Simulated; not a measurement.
**HgPd: stress in a strained cell**

HgPd is deformed so: equal xx and yy strain of +2 %. What stress and forces result, by LAPW, PAW and all-electron datasets made for the crystal?

Computed with an electronic-structure code (DFT PBEsol, scalar-relativistic, unless a step's input says otherwise).

### 1 Starting point

The structure is tetragonal, space group P4/mmm (No. 123). Conventional cell: a = 3.030 Å, b = 3.030 Å, c = 3.692 Å, α = 90.00°, β = 90.00°, γ = 90.00°. Hg (site symmetry 4/mmm) has 8 Pd at 2.83 Å and 4 Hg at 3.03 Å as nearest neighbours. Pd (site symmetry 4/mmm) is surrounded by 8 Hg at 2.83 Å and 4 Pd at 3.03 Å.

Structure file:

```cif
data_structure
_symmetry_space_group_name_H-M 'P 1'
_symmetry_Int_Tables_number 1
_cell_length_a 3.0300
_cell_length_b 3.0300
_cell_length_c 3.6920
_cell_angle_alpha 90.000
_cell_angle_beta 90.000
_cell_angle_gamma 90.000
_cell_volume 33.89
loop_
_atom_site_label
_atom_site_type_symbol
_atom_site_fract_x
_atom_site_fract_y
_atom_site_fract_z
_atom_site_occupancy
Hg1 Hg 0.00000 0.00000 0.00000 1
Pd1 Pd 0.50000 0.50000 0.50000 1
```

Atoms are numbered in the order of the input: Hg1, Pd2.

### 2 After the deformation

Space group P4/mmm before, P4/mmm after.

### 3 Full-potential LAPW

File input.yaml:

```yaml
crystal:
  lattice:
    - [3.0905516086, 0.0, 0.0]
    - [0.0, 3.0905516086, 0.0]
    - [0.0, 0.0, 3.692]
  atoms:
    - { symbol: Hg, position: [0.0, 0.0, 0.0] }
    - { symbol: Pd, position: [0.5, 0.5, 0.5] }
kpoints:
  mp_grid: { grid: [11, 11, 9] }
  band_path:
    path:
      - [0.0, 0.0, 0.0]
      - [0.0, 0.5, 0.0]
      - [0.5, 0.5, 0.0]
      - [0.0, 0.0, 0.0]
      - [0.0, 0.0, 0.5]
      - [0.0, 0.5, 0.5]
      - [0.5, 0.5, 0.5]
      - [0.0, 0.0, 0.5]
      - [0.0, 0.5, 0.0]
    npoints: 5
scf:
  occupations: { method: fermi_dirac, width: 0.05 }
hamiltonian:
  xc: pbesol
  pseudopotentials: { kind: all_electron, lapw: { basis_error: 0.0005 } }
output:
  forces: true
  stress: true
  eigenvalues: true
```

The run is started by

```
$ dft run input.yaml --threads 1 --pin off --max-ram 3072MiB --backend cpu --events-out ev --progress --plain --runs-dir out
```

What it wrote (excerpt; [...] marks lines left out):

```text
LAPW: plane waves up to 8.375 Å⁻¹, error target 5.0e-4 eV per atom; small_component_spin mean_spin; Pd in spheres of 1.419 Å, 28 of its electrons in bands, Dirac shells []; Hg in spheres of 1.442 Å, 44 of its electrons in bands, Dirac shells []
[...]
Pseudopotentials: kind: all_electron
Pseudopotential: Hg, LAPW, valence charge 44, Koelling and Harmon's equation, gaussian nucleus
Pseudopotential: Pd, LAPW, valence charge 28, Koelling and Harmon's equation, gaussian nucleus
Functional definition: PBEsol
[...]
Crystal: 2 atoms, lattice volume = 35.264 Å³
Basis set: ecut = 267.26460742738936 eV, 353 PW (Γ), exchange–correlation at level 2
Bands: 44, of which v1, the nominal top of the filled ones, is band 36 counted from 1 (35 counted from 0)
Symmetry: 16 space group operations
Space group: P4/mmm (ITA 123), of the structure as read, at distance tolerance 3.3e-5 Å
k-points: 105 of 1089
[...]
SCF iter   1: F=—  HF=-670926.545568 eV  |F-HF|=—  |Δ(HF+E_count)|=         —  Δρ=4.34e-2  dr2=7.34e-1  ethr=1.02e-3  ⟨swp⟩=2.1  Hψ=26830  notcnv=0
[...]
SCF iter  12: F=-670925.405791 eV  HF=-670925.405791 eV  |F-HF|=2.81e-8  |Δ(HF+E_count)|=   4.76e-8  Δρ=3.46e-6  dr2=3.71e-9  ethr=1.78e-10  ⟨swp⟩=2.0  Hψ=13256  notcnv=0
[...]
NSCF: frozen V_eff on 41 k-points
SCF converged after 12 iterations
Free energy (F): -670925.405791 eV
[...]
E sigma→0 (E₀):  -670925.403194 eV
Entropy (-TS):   -0.005195 eV (-2.597 meV/atom)
Fermi energy:    21.418848 eV
[...]
--- Forces (eV/Å), atoms counted from 1 ---
  atom   1  Hg    -0.00000000     0.00000000     0.00000000
  atom   2  Pd     0.00000000    -0.00000000     0.00000000
[...]
--- Stress (GPa, compression-positive) ---
       -5.555624       0.000000       0.000000
        0.000000      -5.555624       0.000000
        0.000000       0.000000      -4.334314
  P = ⅓ Tr σ = -5.1485 GPa (-51.485 kbar)
--- Band table (eV; the first three rows and the last of 105) ---
[...]
```

Run time: 59 s. Hardware: 1 thread of Arm Neoverse V2, shared host; peak memory 0.6 GiB.

In short: pressure -5.15 GPa; no gap.

### 4 PAW with frozen cores

File input.yaml:

```yaml
crystal:
  lattice:
    - [3.0905516086, 0.0, 0.0]
    - [0.0, 3.0905516086, 0.0]
    - [0.0, 0.0, 3.692]
  atoms:
    - { symbol: Hg, position: [0.0, 0.0, 0.0] }
    - { symbol: Pd, position: [0.5, 0.5, 0.5] }
kpoints:
  mp_grid: { grid: [11, 11, 9] }
scf:
  occupations: { method: fermi_dirac, width: 0.05 }
hamiltonian:
  xc: pbesol
  pseudopotentials: { kind: paw }
output:
  forces: true
  stress: true
  eigenvalues: true
  efg: { contact_densities: true }
```

The run is started by

```
$ dft run input.yaml --threads 1 --pin off --max-ram 3072MiB --backend cpu --events-out ev --progress --plain --runs-dir out
```

What it wrote (excerpt; [...] marks lines left out):

```text
Pd, Hg: output.efg is read without spin–orbit coupling, which moves field gradients at and beside such atoms by some per cent and up to a factor of two; PAW files take it under magnetization.noncollinear and magnetization.spin_orbit
[...]
Pseudopotentials: kind: paw
Pseudopotential: Hg, paw, valence charge 20, recommended cutoff 420 eV (normal)
Pseudopotential: Pd, paw, valence charge 18, recommended cutoff 420 eV (normal)
Functional definition: PBEsol
[...]
Crystal: 2 atoms, lattice volume = 35.264 Å³
Basis set: ecut = 420 eV, 685 PW (Γ), exchange–correlation on 48×48×50 points (8 copies of the dense FFT grid, shifted against one another)
Bands: 23, of which v1, the nominal top of the filled ones, is band 19 counted from 1 (18 counted from 0)
Symmetry: 16 space group operations
Space group: P4/mmm (ITA 123), of the structure as read, at distance tolerance 3.3e-5 Å
k-points: 105 of 1089
[...]
Free energy (F): -20575.143978 eV
[...]
E sigma→0 (E₀):  -20575.141380 eV
Entropy (-TS):   -0.005196 eV (-2.598 meV/atom)
Fermi energy:    18.619466 eV
[...]
--- Forces (eV/Å), atoms counted from 1 ---
  atom   1  Hg    -0.00000000     0.00000000     0.00000000
  atom   2  Pd     0.00000000     0.00000000     0.00000000
[...]
--- Stress (GPa, compression-positive) ---
       -5.530248       0.000000       0.000000
        0.000000      -5.530248       0.000000
        0.000000       0.000000      -4.320323
  P = ⅓ Tr σ = -5.1269 GPa (-51.269 kbar)
--- PAW observables at the nuclei: V_zz in 10²¹ V/m², potentials from the cell's mean, atoms counted from 1 ---
  atom   1  Hg V_zz =    -8.582602   η = 0.0000   by run symmetry: allowed
            electrostatic potential = -16799.059303 V   contact ρ = 14111562.493670 e/Å³
  atom   2  Pd V_zz =    +1.695888   η = 0.0000   by run symmetry: allowed
            electrostatic potential = -7255.455874 V   contact ρ = 864317.187635 e/Å³
--- Band table (eV; the first three rows and the last of 105) ---
[... band rows left out ...]
[...]
```

It took 5.5 s on 1 thread of Arm Neoverse V2, shared host; peak memory 0.41 GiB.

Read from it: pressure -5.13 GPa; no gap; Vzz Hg1 -8.58 (η = 0.00), Pd2 1.70 (η = 0.00) (10²¹ V/m²).

### 5 All-electron PAW on datasets made for the crystal

Edit input.yaml of step 4 so:

```diff
@@ -14,3 +14,3 @@
   xc: pbesol
-  pseudopotentials: { kind: paw }
+  pseudopotentials: { kind: all_electron, datasets: crystal }
 output:
```

The run is started by

```
$ dft run input.yaml --threads 1 --pin off --max-ram 3072MiB --backend cpu --events-out ev --progress --plain --runs-dir out
```

What it wrote (excerpt; [...] marks lines left out):

```text
[...]
Pd, Hg: output.efg is read without spin–orbit coupling, which moves field gradients at and beside such atoms by some per cent and up to a factor of two; PAW files take it under magnetization.noncollinear and magnetization.spin_orbit
[...]
Pseudopotentials: kind: all_electron
Pseudopotential: Hg, paw, valence charge 20, recommended cutoff 260 eV (normal), Koelling and Harmon's equation, gaussian nucleus
Pseudopotential: Pd, paw, valence charge 18, recommended cutoff 260 eV (normal), Koelling and Harmon's equation, gaussian nucleus
Functional definition: PBEsol
[...]
Crystal: 2 atoms, lattice volume = 35.264 Å³
Basis set: ecut = 260 eV, 345 PW (Γ), exchange–correlation on 36×36×40 points (8 copies of the dense FFT grid, shifted against one another)
Bands: 15, of which v1, the nominal top of the filled ones, is band 11 counted from 1 (10 counted from 0)
[...]
  atom   1  Hg    -0.00000000    -0.00000000     0.00000000
  atom   2  Pd     0.00000000     0.00000000     0.00000000
[...]
--- Stress (GPa, compression-positive) ---
       -5.556526       0.000000       0.000000
        0.000000      -5.556526       0.000000
        0.000000       0.000000      -4.333756
  P = ⅓ Tr σ = -5.1489 GPa (-51.489 kbar)
  It holds what live shells' own plane waves past their cutoff add
--- PAW observables at the nuclei: V_zz in 10²¹ V/m², potentials from the cell's mean, atoms counted from 1 ---
  atom   1  Hg V_zz =    -8.575887   η = -0.0000   by run symmetry: allowed
            electrostatic potential = -16795.945375 V   contact ρ = 14102589.712513 e/Å³
  atom   2  Pd V_zz =    +1.651421   η = 0.0000   by run symmetry: allowed
            electrostatic potential = -7253.609033 V   contact ρ = 864319.469186 e/Å³
--- Band table (eV; the first three rows and the last of 105) ---
  k-point 0: bands = ["11.9777", "13.1050", "13.3587", "14.5428", "14.5428", "14.9564", "18.2228", "18.7679", "19.8959", "19.8959", "20.0103", "24.3328", "29.0693"]
[...]
```

It took 12 s on 1 thread of Arm Neoverse V2, shared host; peak memory 0.59 GiB.

Read from it: pressure -5.15 GPa; no gap; Vzz Hg1 -8.58 (η = 0.00), Pd2 1.65 (η = 0.00) (10²¹ V/m²).

### 6 Stress and forces compared

Stress (GPa, compression positive):

| method | xx | yy | zz | yz | xz | xy |
| --- | --- | --- | --- | --- | --- | --- |
| LAPW | -5.56 | -5.56 | -4.33 | 0.00 | 0.00 | 0.00 |
| PAW | -5.53 | -5.53 | -4.32 | 0.00 | 0.00 | 0.00 |
| crystal datasets | -5.56 | -5.56 | -4.33 | 0.00 | 0.00 | 0.00 |

| method | pressure (GPa) | Vzz Hg1 (10²¹ V/m²) | Vzz Pd2 (10²¹ V/m²) | SCF cycles, all passes |
| --- | --- | --- | --- | --- |
| LAPW | -5.15 | – | – | 12 |
| PAW | -5.13 | -8.58 | 1.70 | 7 |
| crystal datasets | -5.15 | -8.58 | 1.65 | 9 |

### 7 Outcome

| quantity | value |
| --- | --- |
| pressure | LAPW -5.15, PAW -5.13, crystal datasets -5.15 GPa |
| largest shear or deviatoric stress (LAPW) | 0.81 GPa |

What this shows: The largest part of the stress beyond the pressure is 0.81 GPa in size, in the zz component; the atoms are carried along and not relaxed. No run of the undeformed cell stands beside it, so the pressure holds what the given cell had before the change. PAW: stress within 0.03 GPa of LAPW. Crystal datasets: stress within 0.01 GPa of LAPW. Spin-orbit coupling is left out, though the cell holds Hg; in elements this heavy it can shift bands and gaps by tenths of an eV.
